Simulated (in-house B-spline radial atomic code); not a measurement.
# Au²⁷⁺: excited configurations

How much energy does it take to promote electrons of Au²⁷⁺ to other shells? Each configuration is solved by itself and compared with the reference.

Program: in-house B-spline radial atomic code version 1. Level of theory: Dirac-Hartree-Fock, average of configuration, Fermi nucleus, basis-set limit. These are calculated values, not measurements, unless marked.

### Step 1. Starting point

| Quantity | Value |
| --- | --- |
| element | gold (Z = 79) |
| charge | +27 |
| electrons | 52 |
| configuration | [Kr] 4d10 4f6 |
| Hamiltonian | Dirac-Coulomb |
| nucleus | Fermi, rms radius 5.437 fm |

The outer shells:

[Kr] 4d10 4f6
```
[Kr] core
4d [↑↓][↑↓][↑↓][↑↓][↑↓]
4f [↑ ][↑ ][↑ ][↑ ][↑ ][↑ ][  ]
```

The boxes draw the filling by Hund's rule, which heavy ions in jj coupling don't follow; these runs average over all states of the configuration.

Input settings:

```ini
Z = 79
electrons = 52.0
configuration = [Kr] 4d10 4f6
hamiltonian = dirac
method = hf
spin_polarised = False
nucleus = fermi
rms_radius = 5.4371
mass_number = 197
atomic_mass = 196.966570103
speed_of_light = 137.035999084
```

From the earlier run of the reference: total energy -18698.425872 hartree. Levels, eight at most:

```csv
orbital,occupation,energy (eV),<r> (bohr)
3d5/2,6,-3131.36,0.1689
4s1/2,2,-1611.91,0.3937
4p1/2,2,-1490.41,0.3938
4p3/2,4,-1380.02,0.4206
4d3/2,4,-1179.66,0.4188
4d5/2,6,-1157.79,0.4272
4f5/2,2.57143,-917.23,0.4108
4f7/2,3.42857,-912.01,0.4145
```

### Step 2. Configuration [Kr] 4d10 4f5 6f1

Settings: those of step 1 with these lines changed.

```diff
@@ -2,3 +2,3 @@
 electrons = 52.0
-configuration = [Kr] 4d10 4f6
+configuration = [Kr] 4d10 4f5 6f1
 hamiltonian = dirac
```

From the run's result record (rounded, not every field):

```text
{
  "status": "converged",
  "scf [iteration, energy, orbital gradient]": [
    [1, -18584.368881, 3.74],
    [2, -18669.3717418, 1.11],
    [3, -18676.6334402, 0.389],
    [4, -18677.5753958, 0.143],
    [5, -18677.6973349, 0.0414],
    [6, -18677.7097328, 0.00177],
    [7, -18677.7097463, 5.09e-05],
    [8, -18677.7097463, 1.93e-06],
    [9, -18677.7097463, 1.09e-07]
  ],
  "energy [hartree]": {"total": -18677.7097463, "kinetic": 21485.670884, "nuclear": -45265.0769165, "coulomb": 5419.53364379, "exact_exchange": -317.837357622},
  "breit [hartree]": {"gaunt": 24.1125, "retardation": -2.551347, "frequency_dependence": -0.4664756},
  "qed [hartree]": {"self_energy": 18.06161, "uehling": -3.659469, "wichmann_kroll": 0.1599106},
  "recoil [hartree]": 0.03190732,
  "total_with_corrections [hartree]": -18642.0211087,
  "orbitals [hartree, bohr; first row names the columns]": [
    ["name", "occ", "eps", "<r>"],
    ["1s1/2", 2.0, -3019.9525, 0.016867],
    ["2s1/2", 2.0, -566.06703, 0.070433],
    ["2p1/2", 2.0, -543.13938, 0.058067],
    ["2p3/2", 4.0, -475.58771, 0.066578],
    ["3s1/2", 2.0, -161.82399, 0.18251],
    ["3p1/2", 2.0, -151.59932, 0.17304],
    ["3p3/2", 4.0, -136.40302, 0.18829],
    ["3d3/2", 4.0, -119.69762, 0.16415],
    ["3d5/2", 6.0, -116.46945, 0.1688],
    ["4s1/2", 2.0, -60.364417, 0.39221],
    ["4p1/2", 2.0, -55.890516, 0.39204],
    ["4p3/2", 4.0, -51.78744, 0.4185],
    ["4d3/2", 4.0, -44.408943, 0.4159],
    ["4d5/2", 6.0, -43.592998, 0.42414],
    ["4f5/2", 2.1429, -34.841387, 0.40575],
    ["4f7/2", 2.8571, -34.644874, 0.40932],
    ["6f5/2", 0.42857, -12.798824, 1.4314],
    ["6f7/2", 0.57143, -12.766175, 1.4356]
  ],
  "sum_r [bohr^k]": {"-1": 573.0211, "1": 14.61435, "2": 7.47895},
  "energy_minus_base [hartree]": 20.7161259,
  "energy_minus_base_with_corrections [hartree]": 20.7179003
}
```

Wall time 1 s (1 thread, shared host).

energy_minus_base is the energy less that of the reference run.

### Step 3. Run with [Kr] 4d9 4f6 7d1

Settings: those of step 2 with these lines changed.

```diff
@@ -2,3 +2,3 @@
 electrons = 52.0
-configuration = [Kr] 4d10 4f5 6f1
+configuration = [Kr] 4d9 4f6 7d1
 hamiltonian = dirac
```

From the record:

```text
{
  "status": "converged",
  "scf [iteration, energy, orbital gradient]": [
    [1, -18569.2782379, 3.76],
    [2, -18655.9558579, 1.38],
    [3, -18664.6380643, 0.464],
    [4, -18665.7178879, 0.16],
    [5, -18665.8458734, 0.0505],
    [6, -18665.8614495, 0.00245],
    [7, -18665.861481, 7.18e-05],
    [8, -18665.861481, 2.02e-06],
    [9, -18665.861481, 1.36e-07]
  ],
  "energy [hartree]": {"total": -18665.861481, "kinetic": 21473.1007739, "nuclear": -45229.0917069, "coulomb": 5406.08974218, "exact_exchange": -315.960290128},
  "breit [hartree]": {"gaunt": 24.08282, "retardation": -2.547074, "frequency_dependence": -0.4664427},
  "qed [hartree]": {"self_energy": 18.06185, "uehling": -3.659647, "wichmann_kroll": 0.1599183},
  "recoil [hartree]": 0.03189084,
  "total_with_corrections [hartree]": -18630.1981637,
  "orbitals [hartree, bohr; first row names the columns]": [
    ["name", "occ", "eps", "<r>"],
    ["1s1/2", 2.0, -3020.4138, 0.016867],
    ["2s1/2", 2.0, -566.45429, 0.070424],
    ["2p1/2", 2.0, -543.54724, 0.058058],
    ["2p3/2", 4.0, -475.97895, 0.066566],
    ["3s1/2", 2.0, -162.01905, 0.18246],
    ["3p1/2", 2.0, -151.80775, 0.17298],
    ["3p3/2", 4.0, -136.59946, 0.18823],
    ["3d3/2", 4.0, -119.91759, 0.1643],
    ["3d5/2", 6.0, -116.68409, 0.16896],
    ["4s1/2", 2.0, -60.49757, 0.39225],
    ["4p1/2", 2.0, -56.006913, 0.39208],
    ["4p3/2", 4.0, -51.907805, 0.41859],
    ["4d3/2", 3.6, -44.619874, 0.41562],
    ["4d5/2", 5.4, -43.805543, 0.42382],
    ["4f5/2", 2.5714, -34.966349, 0.4061],
    ["4f7/2", 3.4286, -34.770472, 0.40967],
    ["7d3/2", 0.4, -10.256567, 1.9554],
    ["7d5/2", 0.6, -10.180772, 1.9706]
  ],
  "sum_r [bohr^k]": {"-1": 572.5656, "1": 15.13295, "2": 9.460585},
  "energy_minus_base [hartree]": 32.5643912,
  "energy_minus_base_with_corrections [hartree]": 32.5408454
}
```

Run time: 1.1 s. Hardware: 1 thread, shared host.

### Step 4. Run with [Kr] 4d10 4f5 5f1

Settings: those of step 3 with these lines changed.

```diff
@@ -2,3 +2,3 @@
 electrons = 52.0
-configuration = [Kr] 4d9 4f6 7d1
+configuration = [Kr] 4d10 4f5 5f1
 hamiltonian = dirac
```

From the record:

```text
{
  "status": "converged",
  "scf [iteration, energy, orbital gradient]": [
    [1, -18590.8631892, 3.73],
    [2, -18675.0880223, 1.12],
    [3, -18682.9328927, 0.386],
    [4, -18683.9285264, 0.139],
    [5, -18684.0540875, 0.0422],
    [6, -18684.0674172, 0.00172],
    [7, -18684.0674308, 5.92e-05],
    [8, -18684.0674308, 1.5e-06],
    [9, -18684.0674308, 6.6e-08]
  ],
  "energy [hartree]": {"total": -18684.0674308, "kinetic": 21491.9213183, "nuclear": -45298.4695488, "coulomb": 5440.45185012, "exact_exchange": -317.971050456},
  "breit [hartree]": {"gaunt": 24.11307, "retardation": -2.551558, "frequency_dependence": -0.466432},
  "qed [hartree]": {"self_energy": 18.06127, "uehling": -3.659424, "wichmann_kroll": 0.1599086},
  "recoil [hartree]": 0.03190971,
  "total_with_corrections [hartree]": -18648.3786841,
  "orbitals [hartree, bohr; first row names the columns]": [
    ["name", "occ", "eps", "<r>"],
    ["1s1/2", 2.0, -3019.5278, 0.016867],
    ["2s1/2", 2.0, -565.63556, 0.070433],
    ["2p1/2", 2.0, -542.70937, 0.058066],
    ["2p3/2", 4.0, -475.15662, 0.066578],
    ["3s1/2", 2.0, -161.39397, 0.18252],
    ["3p1/2", 2.0, -151.16904, 0.17305],
    ["3p3/2", 4.0, -135.97487, 0.18831],
    ["3d3/2", 4.0, -119.26783, 0.16416],
    ["3d5/2", 6.0, -116.04002, 0.16882],
    ["4s1/2", 2.0, -59.977697, 0.3924],
    ["4p1/2", 2.0, -55.504169, 0.39227],
    ["4p3/2", 4.0, -51.406997, 0.41879],
    ["4d3/2", 4.0, -44.028523, 0.41631],
    ["4d5/2", 6.0, -43.214273, 0.42457],
    ["4f5/2", 2.1429, -34.460915, 0.4059],
    ["4f7/2", 2.8571, -34.265185, 0.40947],
    ["5f5/2", 0.42857, -19.176166, 0.88884],
    ["5f7/2", 0.57143, -19.114637, 0.89232]
  ],
  "sum_r [bohr^k]": {"-1": 573.4438, "1": 14.07865, "2": 6.053503},
  "energy_minus_base [hartree]": 14.3584414,
  "energy_minus_base_with_corrections [hartree]": 14.360325
}
```

Run time: 0.97 s. Hardware: 1 thread, shared host.

### Step 5. Run with [Kr] 4d10 4f5 7f1

Settings: those of step 4 with these lines changed.

```diff
@@ -2,3 +2,3 @@
 electrons = 52.0
-configuration = [Kr] 4d10 4f5 5f1
+configuration = [Kr] 4d10 4f5 7f1
 hamiltonian = dirac
```

From the record:

```text
{
  "status": "converged",
  "scf [iteration, energy, orbital gradient]": [
    [1, -18580.6042631, 3.74],
    [2, -18665.9360814, 1.11],
    [3, -18673.0297852, 0.39],
    [4, -18673.9535207, 0.144],
    [5, -18674.0750759, 0.0411],
    [6, -18674.0869527, 0.00184],
    [7, -18674.0869666, 5.95e-05],
    [8, -18674.0869666, 2.37e-06],
    [9, -18674.0869666, 1.32e-07]
  ],
  "energy [hartree]": {"total": -18674.0869666, "kinetic": 21482.0904932, "nuclear": -45245.75752, "coulomb": 5407.36620655, "exact_exchange": -317.78614635},
  "breit [hartree]": {"gaunt": 24.11215, "retardation": -2.551214, "frequency_dependence": -0.4664954},
  "qed [hartree]": {"self_energy": 18.06176, "uehling": -3.659489, "wichmann_kroll": 0.1599114},
  "recoil [hartree]": 0.03190446,
  "total_with_corrections [hartree]": -18638.398438,
  "orbitals [hartree, bohr; first row names the columns]": [
    ["name", "occ", "eps", "<r>"],
    ["1s1/2", 2.0, -3020.1979, 0.016867],
    ["2s1/2", 2.0, -566.31545, 0.070433],
    ["2p1/2", 2.0, -543.38717, 0.058067],
    ["2p3/2", 4.0, -475.83597, 0.066578],
    ["3s1/2", 2.0, -162.07094, 0.18251],
    ["3p1/2", 2.0, -151.84648, 0.17304],
    ["3p3/2", 4.0, -136.64913, 0.18829],
    ["3d3/2", 4.0, -119.94469, 0.16414],
    ["3d5/2", 6.0, -116.71632, 0.16879],
    ["4s1/2", 2.0, -60.592708, 0.39212],
    ["4p1/2", 2.0, -56.118673, 0.39194],
    ["4p3/2", 4.0, -52.013047, 0.41837],
    ["4d3/2", 4.0, -44.634622, 0.41574],
    ["4d5/2", 6.0, -43.817953, 0.42396],
    ["4f5/2", 2.1429, -35.067734, 0.40558],
    ["4f7/2", 2.8571, -34.870897, 0.40914],
    ["7f5/2", 0.42857, -9.167752, 2.0803],
    ["7f7/2", 0.57143, -9.1480639, 2.0853]
  ],
  "sum_r [bohr^k]": {"-1": 572.7765, "1": 15.2601, "2": 10.04911},
  "energy_minus_base [hartree]": 24.3389056,
  "energy_minus_base_with_corrections [hartree]": 24.340571
}
```

Wall time 1 s (1 thread, shared host).

### Step 6. Configuration [Kr] 4d10 4f5 8d1

Settings: those of step 5 with these lines changed.

```diff
@@ -2,3 +2,3 @@
 electrons = 52.0
-configuration = [Kr] 4d10 4f5 7f1
+configuration = [Kr] 4d10 4f5 8d1
 hamiltonian = dirac
```

From the record:

```text
{
  "status": "converged",
  "scf [iteration, energy, orbital gradient]": [
    [1, -18578.9032896, 3.74],
    [2, -18663.4974955, 1.14],
    [3, -18671.3530554, 0.402],
    [4, -18672.3508188, 0.144],
    [5, -18672.4739321, 0.0424],
    [6, -18672.4878206, 0.00193],
    [7, -18672.4878391, 5.27e-05],
    [8, -18672.4878391, 1.62e-06],
    [9, -18672.4878391, 1.06e-07]
  ],
  "energy [hartree]": {"total": -18672.4878391, "kinetic": 21480.5722932, "nuclear": -45235.7232734, "coulomb": 5400.43039002, "exact_exchange": -317.767248918},
  "breit [hartree]": {"gaunt": 24.11375, "retardation": -2.551413, "frequency_dependence": -0.4665108},
  "qed [hartree]": {"self_energy": 18.06186, "uehling": -3.659492, "wichmann_kroll": 0.1599116},
  "recoil [hartree]": 0.03190386,
  "total_with_corrections [hartree]": -18636.7978313,
  "orbitals [hartree, bohr; first row names the columns]": [
    ["name", "occ", "eps", "<r>"],
    ["1s1/2", 2.0, -3020.3252, 0.016867],
    ["2s1/2", 2.0, -566.4498, 0.070434],
    ["2p1/2", 2.0, -543.5197, 0.058067],
    ["2p3/2", 4.0, -475.96989, 0.066579],
    ["3s1/2", 2.0, -162.21421, 0.1825],
    ["3p1/2", 2.0, -151.98922, 0.17303],
    ["3p3/2", 4.0, -136.79174, 0.18829],
    ["3d3/2", 4.0, -120.08679, 0.16414],
    ["3d5/2", 6.0, -116.85858, 0.16878],
    ["4s1/2", 2.0, -60.725633, 0.39207],
    ["4p1/2", 2.0, -56.251558, 0.39188],
    ["4p3/2", 4.0, -52.144215, 0.4183],
    ["4d3/2", 4.0, -44.766315, 0.41562],
    ["4d5/2", 6.0, -43.949211, 0.42384],
    ["4f5/2", 2.1429, -35.199489, 0.40548],
    ["4f7/2", 2.8571, -35.002454, 0.40904],
    ["8d3/2", 0.4, -7.5858664, 2.674],
    ["8d5/2", 0.6, -7.5378101, 2.6916]
  ],
  "sum_r [bohr^k]": {"-1": 572.6495, "1": 15.85931, "2": 13.2043},
  "energy_minus_base [hartree]": 25.9380331,
  "energy_minus_base_with_corrections [hartree]": 25.9411777
}
```

Wall time 1.2 s (1 thread, shared host).

### Step 7. The excitation energies

| net move | configuration | energy above the reference (eV) | with Breit, QED, recoil (eV) | largest <r> (bohr) |
| --- | --- | --- | --- | --- |
| 4f → 5f | [Kr] 4d10 4f5 5f1 | 390.71 | 390.76 | 0.892 |
| 4f → 6f | [Kr] 4d10 4f5 6f1 | 563.71 | 563.76 | 1.44 |
| 4f → 7f | [Kr] 4d10 4f5 7f1 | 662.30 | 662.34 | 2.09 |
| 4f → 8d | [Kr] 4d10 4f5 8d1 | 705.81 | 705.90 | 2.69 |
| 4d → 7d | [Kr] 4d9 4f6 7d1 | 886.12 | 885.48 | 1.97 |

Quantum defects of the promoted electron, δ = n − ζ/√(−2ε) with ζ = 28 and ε its orbital energy in hartree:

| promotion | δ |
| --- | --- |
| 4f → 5f | 0.475 |
| 4f → 6f | 0.462 |
| 4f → 7f | 0.457 |
| 4f → 8d | 0.798 |
| 4d → 7d | 0.804 |

The lowest of them is 4f → 5f at 390.71 eV and the highest 4d → 7d at 886.12 eV. Two partly filled shells share a symmetry and can mix in the average, which may lower the energy, for: 4f → 5f; 4f → 6f; 4f → 7f; 4d → 7d. These are averages over configurations, without correlation, not spectroscopic levels.
